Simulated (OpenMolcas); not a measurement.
**HBr (hydrogen bromide): HF/cc-pVTZ**

Aim: an optimisation with harmonic vibrations of HBr (hydrogen bromide). 

Program for the calculation: OpenMolcas 26.06.

3 further runs of the same task are left out: 3 set aside as unsound or not needed.

**What was measured.**

From Huber and Herzberg, Constants of Diatomic Molecules, for the gas: harmonic wavenumber 2648.97 cm⁻¹.

The runs below are set against these values where they give the same quantity.

## 1. The structure to begin with

HBr: 2 atoms, total charge 0, spin state singlet. SMILES: `Br`. The shape is that of a PBE0-D4/def2-TZVP optimisation. The run starts from this shape.

Bond lengths: Br1–H2 1.420 Å.

## 2. An optimisation with harmonic vibrations at HF/cc-pVTZ

mol.xyz reads:

```xyz
2

Br    -0.603220     0.217960    -0.305050
H      0.603220    -0.217960     0.305050
```

run.inp reads:

```
&GATEWAY
  BasLib=$CurrDir
  Coord=mol.xyz
  Basis=cc-pVTZ
  Group=NoSym
>>> EXPORT MOLCAS_MAXITER=50
>>> Do While

&SEWARD

&SCF
  PrOrbitals=0

&SLAPAF
>>> EndDo
>>> COPY $Project.Opt.xyz $CurrDir/final.xyz
>>> COPY $Project.slapaf.h5 $CurrDir/final.slapaf.h5

&MCKINLEY

&MCLR
  Thermochemistry
  1
  1.0
  298.15
  End of PT
```

The basis set cc-pVTZ is read from a file made from the Basis Set Exchange's data (not shown).

The run is started by

```bash
export MOLCAS_MEM=1860
pymolcas run.inp > run.log
```

The program printed:

```text
--- Start Module: gateway ---
[...]
--- Stop Module: gateway /rc=_RC_ALL_IS_WELL_ ---
[...]
      Basis functions           57
[...]
       Convergence after  10 Iterations
[...]
::    Total SCF energy                              -2573.0483262669
[...]
 *              Molecular gradients               *
 **************************************************
  Irreducible representation: a
 ------------------------------------------------------------------------------------------
                              X                       Y                       Z
 ------------------------------------------------------------------------------------------
  BR1              -5.71260958337838E-03    2.06412318002069E-03   -2.88888225431760E-03
  H2                5.71260958338371E-03   -2.06412318002602E-03    2.88888225431938E-03
 ------------------------------------------------------------------------------------------
[...]
 Geometry is converged in   3 iterations to a Minimum Structure
*****************************************************************************************************************
*****************************************************************************************************************
++ Geometry section
********************************************************************************
  Geometrical information of the final structure
********************************************************************************
  NOTE: on convergence the final predicted structure will be printed here.
  This is not identical to the structure printed in the head of the output.
 *********************************************************
[...]
       Convergence after   2 Iterations
[...]
::    Total SCF energy                              -2573.0484064008
[...]
      Total spin, S                                     0.0000000000
[...]
      Total electronic charge=   36.000000
      Total            charge=   -0.000000
[...]
      Dipole Moment (debye):
      Origin of the operator (angstrom)=   -0.5828    0.2106   -0.2947
                   X=  8.5757E-01               Y= -3.0986E-01               Z=  4.3367E-01           Total=  1.0097E+00
      Quadrupole Moment (debye*angstrom):
[...]
--- Start Module: mclr ---
[...]
     Frequency:      i125.73   i125.72     i0.00     i0.00      0.00   2788.98
[...]
        Frequency:         i125.73 cm-1
      ---------------------------------
[...]
--- Stop Module: mclr /rc=_RC_ALL_IS_WELL_ ---
--- Start Module: mclr ---
[...]
        Frequency:           i0.00 cm-1
      ---------------------------------
[...]
        Frequency:           i0.00 cm-1
      ---------------------------------
[...]
        Frequency:            0.00 cm-1
      ---------------------------------
[...]
        Frequency:         2788.98 cm-1
      ---------------------------------
[...]
--- Stop Module: mclr /rc=_RC_ALL_IS_WELL_ ---
[...]
```

Run time: 18 s. Hardware: 1 thread of AMD EPYC 7R43 (Zen 3), shared host; peak memory 0.39 GiB.

## 3. Results

Level: HF/cc-pVTZ.

| quantity | value |
| --- | --- |
| total energy | -2573.04841 Eh |
| dipole moment | 1.01 D |
| HOMO energy | -11.82 eV |
| LUMO energy | 3.02 eV |
| HOMO–LUMO gap | 14.84 eV |
| harmonic wavenumber | 2789 cm⁻¹ |
| zero-point energy | 16.7 kJ/mol |

In words: At the final geometry: Bond lengths: Br1–H2 1.408 Å. The one mode is real, so the shape is a minimum at this level. The measured harmonic wavenumber is 2649 cm⁻¹ (Huber and Herzberg, Constants of Diatomic Molecules); the computed value is 140 cm⁻¹ (5 %) too high.
